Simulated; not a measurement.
# CH₆B₂S: inputs that go wrong

Aim: try 3 inputs for CH₆B₂S as typed, read how each ends, and find what has to change.

Program: an electronic-structure code, Gaussian basis. Level of theory: the settings change from run to run. These are calculated values, not measurements.

### Step 1. The relaxed structure

The geometry comes from an earlier relaxation with PBE0-D4 in a triple-zeta def2 set; it is a stationary point, not always the lowest conformer.

10 atoms, charge 0, spin multiplicity 1.

Atoms are counted from 1 here; the program's logs count them from 0.

Bond lengths: B1–S2 1.789 Å, B1–H5 1.191 Å, B1–H6 1.193 Å, S2–B3 1.815 Å, B3–C4 1.552 Å, B3–H7 1.195 Å, C4–H8 1.097 Å, C4–H9 1.091 Å, C4–H10 1.097 Å. Angles: S2–B1–H5 120.3°, S2–B1–H6 117.2°, H5–B1–H6 122.5°, B1–S2–B3 103.7°, S2–B3–C4 120.6°, S2–B3–H7 117.4°, C4–B3–H7 122.0°, B3–C4–H8 109.0°, B3–C4–H9 115.5°, B3–C4–H10 109.5°, H8–C4–H9 108.6°, H8–C4–H10 104.8°, H9–C4–H10 108.9°.

### Step 2. Input 1

The input, in.yaml:

```yaml
crystal:
  periodic: [false, false, false]
  atoms:
    - {symbol: B, position_ang: [-1.136511, 1.486858, -1.535462]}
    - {symbol: S, position_ang: [-0.545479, 1.250935, 0.136581]}
    - {symbol: B, position_ang: [0.224262, -0.392164, 0.093221]}
    - {symbol: C, position_ang: [0.869396, -0.996276, 1.369328]}
    - {symbol: H, position_ang: [-0.968850, 0.641577, -2.357429]}
    - {symbol: H, position_ang: [-1.694979, 2.512628, -1.776223]}
    - {symbol: H, position_ang: [0.208229, -0.980001, -0.946693]}
    - {symbol: H, position_ang: [0.373282, -1.946253, 1.604923]}
    - {symbol: H, position_ang: [0.842649, -0.360286, 2.255051]}
    - {symbol: H, position_ang: [1.910900, -1.268218, 1.159704]}
basis:
  gaussian: {orbitals: "6-31G*"}
hamiltonian: {xc: {name: HF}}
correlation: {active_space: {window: {electrons: 40, orbitals: 30}}}
```

Run with:

```bash
dft run in.yaml --threads 2 --pin off --events-out ev --progress --plain --max-ram 4352MiB
```

Output:

```text
Functional definition: HF
  name "HF"
  cite "Fock, Z. Phys. 61, 126 (1930) doi:10.1007/BF01340294"
  parent pbe
  exchange = exact_x
  correlation = 0
786 factors; integrals over basis functions are off by at most 6.6e-4 eV
mean field evaluation 1: about -13284.8103 eV, gradient 2.3e1 eV
mean field evaluation 2: about -13284.8713 eV, gradient 2.3e1 eV
mean field evaluation 4: about -13286.7086 eV, gradient 2.5e0 eV
mean field evaluation 8: about -13286.7370 eV, gradient 1.4e-1 eV
mean field -13286.73715388 eV, -488.2785843312 hartree, gradient 6.0e-6 eV, S^2 0.000000; 0 other end points of the search recorded, 0 dependent functions left out
reference -13286.73715388 eV, -488.2785843312 hartree; 19, 19 occupied and 57, 57 virtual orbitals, 786 factors
Error: 40 electrons in 30 orbitals form no window around the highest filled level of the reference
```

Run time: 0.25 s. Hardware: 2 threads of INTEL XEON PLATINUM 8581C at 2.30GHz, shared host.

Diagnosis: The run stopped with an error. The active space doesn't fit the electrons. To mend it, choose a window whose electrons and orbitals fit the reference.

### Step 3. Input 2

The input, in.yaml:

```yaml
crystal:
  periodic: [false, false, false]
  atoms:
    - {symbol: B, position_ang: [-1.136511, 1.486858, -1.535462]}
    - {symbol: S, position_ang: [-0.545479, 1.250935, 0.136581]}
    - {symbol: B, position_ang: [0.224262, -0.392164, 0.093221]}
    - {symbol: C, position_ang: [0.869396, -0.996276, 1.369328]}
    - {symbol: H, position_ang: [-0.968850, 0.641577, -2.357429]}
    - {symbol: H, position_ang: [-1.694979, 2.512628, -1.776223]}
    - {symbol: H, position_ang: [0.208229, -0.980001, -0.946693]}
    - {symbol: H, position_ang: [0.373282, -1.946253, 1.604923]}
    - {symbol: H, position_ang: [0.842649, -0.360286, 2.255051]}
    - {symbol: H, position_ang: [1.910900, -1.268218, 1.159704]}
basis:
  gaussian: {orbitals: 6-31G}
magnetization: {spin_polarized: true, initial_magnetization: 2}
hamiltonian: {xc: {name: wB97M-V}, dispersion: d4}
```

Launched as before.

Output:

```text
Error: invalid value for `hamiltonian.dispersion`: no damping is tabulated for this functional; type it, or the functional that lends it
```

Run time: 0.05 s. Hardware: 2 threads of INTEL XEON PLATINUM 8581C at 2.30GHz, shared host.

What is wrong: The program refused the input. The dispersion term doesn't go with the functional. It also asks for charge 0 and multiplicity 3, another species or state than the molecule above. Fix: leave the dispersion key out, since this functional holds its own nonlocal correlation, and set charge and spin to those of the species named.

### Step 4. Input 3

The input, in.yaml:

```yaml
crystal:
  periodic: [false, false, false]
  atoms:
    - {symbol: B, position_ang: [-1.136511, 1.486858, -1.535462]}
    - {symbol: S, position_ang: [-0.545479, 1.250935, 0.136581]}
    - {symbol: B, position_ang: [0.224262, -0.392164, 0.093221]}
    - {symbol: C, position_ang: [0.869396, -0.996276, 1.369328]}
    - {symbol: H, position_ang: [-0.968850, 0.641577, -2.357429]}
    - {symbol: H, position_ang: [-1.694979, 2.512628, -1.776223]}
    - {symbol: H, position_ang: [0.208229, -0.980001, -0.946693]}
    - {symbol: H, position_ang: [0.373282, -1.946253, 1.604923]}
    - {symbol: H, position_ang: [0.842649, -0.360286, 2.255051]}
    - {symbol: H, position_ang: [1.910900, -1.268218, 1.159704]}
basis:
  gaussian: {orbitals: def2-SVPD, nuclear_model: gaussian, point_charges: [{charge: 0.50, position_ang: [5.224, -0.287, 0.723]}]}
magnetization: {spin_polarized: true, initial_magnetization: 1}
hamiltonian: {xc: {name: wB97M-V}}
```

The command is unchanged.

Output:

```text
Error: a molecule whose nuclei and cores have a total charge of 38 cannot have a net charge of 0 together with 1 unpaired electrons
```

Wall time 0.05 s (2 threads of INTEL XEON PLATINUM 8581C at 2.30GHz, shared host).

**Diagnosis.** The program refused the input. The number of unpaired electrons doesn't fit the electron count. 

### Step 5. How the tries ended

| input | level | ended | cause | time |
| --- | --- | --- | --- | --- |
| 1 | HF/6-31G* | stopped by an error | the active space doesn't fit the electrons | 0.25 s |
| 2 | wB97M-V/6-31G | refused | the dispersion term doesn't go with the functional | 0.05 s |
| 3 | wB97M-V/def2-SVPD | refused | the number of unpaired electrons doesn't fit the electron count | 0.05 s |

In words: 1 stopped by an error, 2 refused. A refusal costs next to no computing time.

Hardware used for the timed run behind this: 2 threads of Intel Xeon Platinum 8581C. The machine was shared with other jobs. The program was a development build.
